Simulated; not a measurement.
# WH+ (septet): trial inputs and their diagnosis at distance W1–H2 = 2.209 Å

2 inputs are run for WH+ (septet) as typed; the log has to tell whether the result can be used and what must change.

The runs use an electronic-structure code, Gaussian basis; the settings change from run to run.

31 further runs of the same task are left out: 29 that didn't finish, 2 set aside as unsound or not needed.

**1. The system**

The geometry derives from a PBE0/def2-TZVP stationary point (not a proven minimum). One bond is set to the value named and the two fragments are kept rigid. No spin-orbit coupling is included. Elements past krypton take def2 core potentials.

2 atoms, charge 1, spin multiplicity 7.

Atoms are counted from 1 here; the program's logs count them from 0.

Bond lengths: W1–H2 2.209 Å.

As a file:

```xyz
2

W     0.0000    0.0000    0.0000
H     0.0000    0.0000    2.2090
```

**2. Attempt 1**

The input, in.yaml:

```yaml
crystal:
  periodic: [false, false, false]
  atoms:
    - {symbol: W, position_ang: [0.000000, 0.050000, 2.509000]}
    - {symbol: H, position_ang: [0.000000, 0.000000, 2.209000]}
basis:
  gaussian: {orbitals: def2-TZVP}
total_charge: 1
magnetization: {spin_polarized: false, initial_magnetization: 6}
hamiltonian: {xc: hf}
output: {orbitals: {seedname: orbitals}}
```

Started as:

```
> dft run in.yaml --threads 1 --pin off --events-out ev --progress --plain --max-ram 2393MiB
```

Log:

```text
Functional definition: HF
  name "HF"
  cite "Fock, Z. Phys. 61, 126 (1930) doi:10.1007/BF01340294"
  parent pbe
  exchange = exact_x
  correlation = 0
420 factors; integrals over basis functions are off by at most 1.6e-4 eV
mean field evaluation 1: about -1433.1921 eV, gradient 2.0e1 eV
mean field evaluation 2: about -1433.2332 eV, gradient 2.0e1 eV
mean field evaluation 4: about -1433.9898 eV, gradient 1.4e0 eV
mean field evaluation 8: about -1433.9987 eV, gradient 1.1e-3 eV
mean field -1433.99871758 eV, -52.6984808718 hartree, gradient 1.7e-5 eV, S^2 12.000000; 0 other end points of the search recorded, 0 dependent functions left out
reference -1433.99871758 eV, -52.6984808718 hartree; 10, 4 occupied and 36, 42 virtual orbitals, 420 factors
Total energy: -1433.99871758 eV, -52.6984808718 hartree
```

It took 0.54 s on 1 thread of Arm Neoverse N1, shared host.

What is wrong: The run converged, which proves nothing about the input. One atom lies on top of another. The shortest distance is 0.30 Å, against 2.21 Å in the geometry of step 1. Its energy belongs to another geometry. Cure: restore its position.

**3. Attempt 2**

The input, in.yaml:

```yaml
crystal:
  periodic: [false, false, false]
  atoms:
    - {symbol: W, position_ang: [0.000000, 0.000000, 0.000000]}
    - {symbol: H, position_ang: [0.000000, 0.000000, 2.209000]}
basis:
  gaussian: {orbitals: def2-SVP}
total_charge: 1
magnetization: {spin_polarized: false, initial_magnetization: 6}
hamiltonian: {xc: {name: PBE0}}
correlation: {method: sc_nevpt2, electrons: outside_noble_gas}
output: {forces: true}
```

Same command.

Log:

```text
Error: this correlation method needs an active space: name one as the reference
```

Run time: 0.03 s. Hardware: 1 thread of Arm Neoverse N1, shared host.

Diagnosis: The run was refused. This method needs an active space and has none. Fix: add an active_space block.

**4. How the runs ended**

| attempt | level | ended | cause | time |
| --- | --- | --- | --- | --- |
| 1 | HF/def2-TZVP | converged | one atom lies on top of another | 0.54 s |
| 2 | 'sc_nevpt2'/def2-SVP | refused | this method needs an active space and has none | 0.03 s |

1 converged, 1 refused. The input that converges on a wrong geometry or spin is the dangerous one: no error points at it, so geometry and ⟨S²⟩ have to be checked.
